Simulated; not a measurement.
**BH₅OS₂Si: single points with varied inputs**

How do the results and run time of BH₅OS₂Si respond when the settings are drawn wide?

The runs use an electronic-structure code, Gaussian basis; the settings change from run to run.

## (1) The geometry

The structure was relaxed beforehand with PBE0-D4 in a triple-zeta def2 set.

SMILES `[SiH3]OB(S)S`, 10 atoms, charge 0, spin multiplicity 1.

Atoms are counted from 1 here; the program's logs count them from 0.

Bond lengths: Si1–O2 1.645 Å, Si1–H6 1.481 Å, Si1–H7 1.487 Å, Si1–H8 1.481 Å, O2–B3 1.352 Å, B3–S4 1.816 Å, B3–S5 1.821 Å, S4–H9 1.343 Å, S5–H10 1.343 Å. Angles: O2–Si1–H6 108.3°, O2–Si1–H7 110.9°, O2–Si1–H8 107.8°, H6–Si1–H7 109.6°, H6–Si1–H8 110.5°, H7–Si1–H8 109.6°, Si1–O2–B3 141.8°, O2–B3–S4 120.1°, O2–B3–S5 124.7°, S4–B3–S5 115.1°, B3–S4–H9 94.8°, B3–S5–H10 96.4°.

## (2) PBE-QIDH/def2-TZVPD

Set apart from the defaults: charge +1, multiplicity 2, density fitting with def2-universal-jkfit, relativity set to scalar.

The input, in.yaml:

```yaml
crystal:
  periodic: [false, false, false]
  atoms:
    - {symbol: Si, position_ang: [-1.173493, 0.125832, 1.075725]}
    - {symbol: O, position_ang: [0.073418, -0.500420, 0.203597]}
    - {symbol: B, position_ang: [0.932515, -0.191435, -0.793093]}
    - {symbol: S, position_ang: [2.208542, -1.380734, -1.297986]}
    - {symbol: S, position_ang: [0.927911, 1.377329, -1.717556]}
    - {symbol: H, position_ang: [-0.717839, 0.311946, 2.472894]}
    - {symbol: H, position_ang: [-1.609350, 1.432983, 0.515767]}
    - {symbol: H, position_ang: [-2.295627, -0.838512, 1.019376]}
    - {symbol: H, position_ang: [1.856765, -2.311685, -0.396782]}
    - {symbol: H, position_ang: [-0.119943, 1.923495, -1.079041]}
basis:
  gaussian: {orbitals: def2-TZVPD, fitting: {mean_field: def2-universal-jkfit}}
total_charge: 1
magnetization: {spin_polarized: true, initial_magnetization: 1}
hamiltonian: {xc: {name: PBE-QIDH}, pseudopotentials: {relativity: scalar}}
output: {forces: true}
```

Run with:

```
dft run in.yaml --threads 4 --pin off --events-out ev --progress --plain --max-ram 10444MiB
```

The log of the run (excerpt; [...] marks lines left out):

```text
Functional definition: PBE-QIDH
  name "PBE-QIDH"
  cite "Brémond, Sancho-García, Pérez-Jiménez & Adamo, J. Chem. Phys. 141, 031101 (2014) doi:10.1063/1.4890314"
  cite "Perdew, Burke & Ernzerhof, Phys. Rev. Lett. 77, 3865 (1996) doi:10.1103/PhysRevLett.77.3865"
[...]
626 factors; integrals over basis functions are off by at most 8.7e-1 eV
[...]
mean field -32388.88143781 eV, -1190.2694388671 hartree, gradient 4.8e-6 eV, S^2 0.803368; 2 other end points of the search recorded, 0 dependent functions left out
17 core orbitals not correlated: weight in the atoms' cores, before any rotation towards them, 1.000 or more for the frozen orbitals, at most 0.000 for the correlated occupied ones
reference -32388.88145752 eV, -1190.2694395914 hartree; 15, 14 occupied and 225, 226 virtual orbitals, 626 factors
second order -23.74277656 eV of doubles, -0.00000000 eV of singles
[...]
Total energy: -32396.79571637 eV, -1190.5602832398 hartree
Relativity: scalar
Atom 0 at    -1.173493     0.125832     1.075725 Å, force    -1.204511     0.168477     1.099636 eV/Å
Atom 1 at     0.073418    -0.500420     0.203597 Å, force     1.470313     0.161376    -1.499627 eV/Å
Atom 2 at     0.932515    -0.191435    -0.793093 Å, force    -1.193202    -0.625509     1.503767 eV/Å
Atom 3 at     2.208542    -1.380734    -1.297986 Å, force     0.057745     0.397322    -0.273923 eV/Å
Atom 4 at     0.927911     1.377329    -1.717556 Å, force     0.405054    -0.080021    -0.359496 eV/Å
Atom 5 at    -0.717839     0.311946     2.472894 Å, force     0.068351    -0.019452    -0.311259 eV/Å
Atom 6 at    -1.609350     1.432983     0.515767 Å, force     0.247628    -0.124563    -0.147503 eV/Å
Atom 7 at    -2.295627    -0.838512     1.019376 Å, force     0.263255     0.134962    -0.119543 eV/Å
Atom 8 at     1.856765    -2.311685    -0.396782 Å, force    -0.035344    -0.018389     0.029573 eV/Å
Atom 9 at    -0.119943     1.923495    -1.079041 Å, force    -0.079290     0.005797     0.078374 eV/Å
Dipole moment:     0.255460     0.041972    -0.271704 e Å
```

Wall time 42 s (4 threads of Arm Neoverse V1, shared host); peak memory 1.1 GiB.

Largest force 2.106 eV/Å, ⟨S²⟩ 0.803.

## (3) HF/def2-TZVPP

in.yaml: that of step 2 with these lines changed.

```diff
@@ -14,6 +14,4 @@
 basis:
-  gaussian: {orbitals: def2-TZVPD, fitting: {mean_field: def2-universal-jkfit}}
-total_charge: 1
-magnetization: {spin_polarized: true, initial_magnetization: 1}
-hamiltonian: {xc: {name: PBE-QIDH}, pseudopotentials: {relativity: scalar}}
+  gaussian: {orbitals: def2-TZVPP}
+hamiltonian: {xc: {name: HF}}
 output: {forces: true}
```

Same command.

The log of the run (excerpt; [...] marks lines left out):

```text
Functional definition: HF
  name "HF"
  cite "Fock, Z. Phys. 61, 126 (1930) doi:10.1007/BF01340294"
  parent pbe
[...]
1757 factors; their error is unknown
[...]
mean field -32291.36680447 eV, -1186.6858421897 hartree, gradient 1.4e-5 eV, S^2 0.000000; 0 other end points of the search recorded, 0 dependent functions left out
[...]
reference -32291.36680447 eV, -1186.6858421897 hartree; 32, 32 occupied and 226, 226 virtual orbitals, 1757 factors
Total energy: -32291.36680447 eV, -1186.6858421897 hartree
Atom 0 at    -1.173493     0.125832     1.075725 Å, force     0.158574    -0.185480    -0.059141 eV/Å
Atom 1 at     0.073418    -0.500420     0.203597 Å, force    -0.099837     0.469896    -0.162246 eV/Å
Atom 2 at     0.932515    -0.191435    -0.793093 Å, force    -0.301588    -0.193956     0.397557 eV/Å
Atom 3 at     2.208542    -1.380734    -1.297986 Å, force    -0.029613    -0.555533     0.365067 eV/Å
Atom 4 at     0.927911     1.377329    -1.717556 Å, force    -0.506973     0.425352     0.216295 eV/Å
Atom 5 at    -0.717839     0.311946     2.472894 Å, force    -0.086032    -0.023839    -0.217944 eV/Å
Atom 6 at    -1.609350     1.432983     0.515767 Å, force     0.064899    -0.258031     0.126201 eV/Å
Atom 7 at    -2.295627    -0.838512     1.019376 Å, force     0.168779     0.162716     0.021708 eV/Å
Atom 8 at     1.856765    -2.311685    -0.396782 Å, force     0.213639     0.215766    -0.336783 eV/Å
Atom 9 at    -0.119943     1.923495    -1.079041 Å, force     0.418152    -0.056891    -0.350714 eV/Å
Dipole moment:    -0.392665     0.015544     0.368521 e Å
```

Run time: 4.6 s. Hardware: 4 threads of Arm Neoverse V1, shared host; peak memory 0.87 GiB.

Largest force 0.696 eV/Å, dipole 2.59 D.

## (4) wPBEh/aug-cc-pVDZ

Set apart from the defaults: charge -1, multiplicity 2.

in.yaml: that of step 3 with these lines changed.

```diff
@@ -14,4 +14,6 @@
 basis:
-  gaussian: {orbitals: def2-TZVPP}
-hamiltonian: {xc: {name: HF}}
+  gaussian: {orbitals: aug-cc-pVDZ}
+total_charge: -1
+magnetization: {spin_polarized: true, initial_magnetization: 1}
+hamiltonian: {xc: {name: wPBEh}}
 output: {forces: true}
```

Launched as before.

The log of the run (excerpt; [...] marks lines left out):

```text
Functional definition: wPBEh
  name "wPBEh"
  cite "Heyd, Scuseria & Ernzerhof, J. Chem. Phys. 118, 8207 (2003) doi:10.1063/1.1564060"
  cite "Krukau, Vydrov, Izmaylov & Scuseria, J. Chem. Phys. 125, 224106 (2006) doi:10.1063/1.2404663"
  cite "Heyd & Scuseria, J. Chem. Phys. 120, 7274 (2004) doi:10.1063/1.1668634"
  cite "Ernzerhof & Perdew, J. Chem. Phys. 109, 3313 (1998) doi:10.1063/1.476928"
  cite "Perdew, Burke & Ernzerhof, Phys. Rev. Lett. 77, 3865 (1996) doi:10.1103/PhysRevLett.77.3865"
  parent pbe
[...]
1706 factors; integrals over basis functions are off by at most 9.6e-4 eV
220 factors; integrals over basis functions are off by at most 9.7e-7 eV
[...]
mean field -32344.46761657 eV, -1188.6372610413 hartree, gradient 1.1e-5 eV, S^2 0.750254; 10 other end points of the search recorded, 0 dependent functions left out
[...]
Atom 0 at    -1.173493     0.125832     1.075725 Å, force    -1.038827     0.509052     0.738589 eV/Å
Atom 1 at     0.073418    -0.500420     0.203597 Å, force     1.151689    -0.615319    -0.789480 eV/Å
Atom 2 at     0.932515    -0.191435    -0.793093 Å, force    -0.121674     0.033143     0.106179 eV/Å
Atom 3 at     2.208542    -1.380734    -1.297986 Å, force     0.338630     0.255911    -0.481366 eV/Å
Atom 4 at     0.927911     1.377329    -1.717556 Å, force     0.519865    -0.059635    -0.444411 eV/Å
Atom 5 at    -0.717839     0.311946     2.472894 Å, force     0.134315     0.016961     0.284714 eV/Å
Atom 6 at    -1.609350     1.432983     0.515767 Å, force    -0.057412     0.275670    -0.140945 eV/Å
Atom 7 at    -2.295627    -0.838512     1.019376 Å, force    -0.213047    -0.245124    -0.034528 eV/Å
Atom 8 at     1.856765    -2.311685    -0.396782 Å, force    -0.148401    -0.539572     0.468388 eV/Å
Atom 9 at    -0.119943     1.923495    -1.079041 Å, force    -0.565140     0.368913     0.292860 eV/Å
Dipole moment:     0.804901     0.202465    -0.915502 e Å
```

It took 39 s on 4 threads of Arm Neoverse V1, shared host; peak memory 0.96 GiB.

Largest force 1.526 eV/Å, ⟨S²⟩ 0.750.

## (5) wB97/def2-SVP

Set apart from the defaults: density fitting with cc-pVTZ-jkfit, relativity set to scalar.

in.yaml: that of step 4 with these lines changed.

```diff
@@ -14,6 +14,4 @@
 basis:
-  gaussian: {orbitals: aug-cc-pVDZ}
-total_charge: -1
-magnetization: {spin_polarized: true, initial_magnetization: 1}
-hamiltonian: {xc: {name: wPBEh}}
+  gaussian: {orbitals: def2-SVP, fitting: {mean_field: cc-pVTZ-jkfit}}
+hamiltonian: {xc: {name: wB97}, pseudopotentials: {relativity: scalar}}
 output: {forces: true}
```

Launched as before.

The log of the run (excerpt; [...] marks lines left out):

```text
Functional definition: wB97
  name "wB97"
  cite "Chai & Head-Gordon, J. Chem. Phys. 128, 084106 (2008) doi:10.1063/1.2834918"
  cite "Becke, J. Chem. Phys. 107, 8554 (1997) doi:10.1063/1.475007"
[...]
  # The coefficients of nought are those of the uniform gas.
[...]
      + integral(e_c_pw_opposite_spin*poly(b97_u_opposite, 1, cos1, cos2, cos3, cos4))
671 factors; integrals over basis functions are off by at most 1.1e-1 eV
671 factors; integrals over basis functions are off by at most 2.3e-6 eV
[...]
mean field -32413.38622941 eV, -1191.1699733484 hartree, gradient 1.3e-5 eV, S^2 0.000000; 0 other end points of the search recorded, 0 dependent functions left out
[...]
reference -32413.38621972 eV, -1191.1699729924 hartree; 32, 32 occupied and 75, 75 virtual orbitals, 671 factors
Total energy: -32413.38621972 eV, -1191.1699729924 hartree
Relativity: scalar
Atom 0 at    -1.173493     0.125832     1.075725 Å, force    -0.692812     0.214304     0.567537 eV/Å
Atom 1 at     0.073418    -0.500420     0.203597 Å, force     0.474818    -0.327591    -0.289150 eV/Å
Atom 2 at     0.932515    -0.191435    -0.793093 Å, force     0.352613    -0.005822    -0.338885 eV/Å
Atom 3 at     2.208542    -1.380734    -1.297986 Å, force    -0.004007    -0.036685     0.027956 eV/Å
Atom 4 at     0.927911     1.377329    -1.717556 Å, force    -0.050987     0.040898     0.026715 eV/Å
Atom 5 at    -0.717839     0.311946     2.472894 Å, force     0.009823     0.026574     0.091478 eV/Å
Atom 6 at    -1.609350     1.432983     0.515767 Å, force    -0.016199     0.092919    -0.058819 eV/Å
Atom 7 at    -2.295627    -0.838512     1.019376 Å, force    -0.087621    -0.039727     0.008885 eV/Å
Atom 8 at     1.856765    -2.311685    -0.396782 Å, force     0.013270    -0.013432    -0.005813 eV/Å
Atom 9 at    -0.119943     1.923495    -1.079041 Å, force     0.001101     0.048560    -0.029904 eV/Å
Dipole moment:    -0.447799     0.005778     0.427247 e Å
```

It took 3.4 s on 4 threads of Arm Neoverse V1, shared host; peak memory 0.27 GiB.

Largest force 0.921 eV/Å, dipole 2.97 D.

## (6) PBE0-DH/6-31G*

This run has atoms shaken by 0.15 Å.

The input, in.yaml:

```yaml
crystal:
  periodic: [false, false, false]
  atoms:
    - {symbol: Si, position_ang: [-1.183817, 0.147161, 1.182226]}
    - {symbol: O, position_ang: [0.269529, -0.180169, 0.138446]}
    - {symbol: B, position_ang: [1.119767, -0.305252, -0.743187]}
    - {symbol: S, position_ang: [2.064848, -1.522023, -1.530605]}
    - {symbol: S, position_ang: [0.821868, 1.386042, -1.854559]}
    - {symbol: H, position_ang: [-0.812525, 0.259941, 2.677431]}
    - {symbol: H, position_ang: [-1.688199, 1.577788, 0.533650]}
    - {symbol: H, position_ang: [-2.367238, -0.959443, 1.062207]}
    - {symbol: H, position_ang: [1.840748, -2.171768, -0.322946]}
    - {symbol: H, position_ang: [-0.223703, 2.342153, -0.821441]}
basis:
  gaussian: {orbitals: "6-31G*"}
hamiltonian: {xc: {name: PBE0-DH}}
output: {forces: true}
```

Launched as before.

The log of the run (excerpt; [...] marks lines left out):

```text
Functional definition: PBE0-DH
  name "PBE0-DH"
  cite "Brémond & Adamo, J. Chem. Phys. 135, 024106 (2011) doi:10.1063/1.3604569"
  cite "Perdew, Burke & Ernzerhof, Phys. Rev. Lett. 77, 3865 (1996) doi:10.1103/PhysRevLett.77.3865"
[...]
927 factors; integrals over basis functions are off by at most 8.7e-4 eV
[...]
mean field -32332.49750165 eV, -1188.1973674316 hartree, gradient 6.3e-6 eV, S^2 0.000000; 0 other end points of the search recorded, 0 dependent functions left out
17 core orbitals not correlated: weight in the atoms' cores, before any rotation towards them, 1.000 or more for the frozen orbitals, at most 0.000 for the correlated occupied ones
reference -32332.49752183 eV, -1188.1973681732 hartree; 15, 15 occupied and 65, 65 virtual orbitals, 927 factors
second order -20.29651151 eV of doubles, -0.00000000 eV of singles
[...]
Total energy: -32335.03458577 eV, -1188.2906035532 hartree
Atom 0 at    -1.183817     0.147161     1.182226 Å, force     0.345633     0.529047    -1.922198 eV/Å
Atom 1 at     0.269529    -0.180169     0.138446 Å, force    -6.091862    -1.085201     7.958430 eV/Å
Atom 2 at     1.119767    -0.305252    -0.743187 Å, force     0.702901     4.606052    -5.698734 eV/Å
Atom 3 at     2.064848    -1.522023    -1.530605 Å, force     0.689048    -1.815193     1.390701 eV/Å
Atom 4 at     0.821868     1.386042    -1.854559 Å, force    -1.134356     1.406021     1.929361 eV/Å
Atom 5 at    -0.812525     0.259941     2.677431 Å, force     0.020788    -0.098134    -1.309813 eV/Å
Atom 6 at    -1.688199     1.577788     0.533650 Å, force     0.628161    -2.071611     1.126608 eV/Å
Atom 7 at    -2.367238    -0.959443     1.062207 Å, force     1.817620     1.298334    -0.075580 eV/Å
Atom 8 at     1.840748    -2.171768    -0.322946 Å, force     0.539357    -0.271478    -1.161681 eV/Å
Atom 9 at    -0.223703     2.342153    -0.821441 Å, force     2.482710    -2.497836    -2.237095 eV/Å
Dipole moment:    -0.445136    -0.475872     0.974728 e Å
```

It took 4.3 s on 4 threads of Arm Neoverse V1, shared host.

Largest force 10.081 eV/Å, dipole 5.63 D.

(Continued in part 2 of 2.)
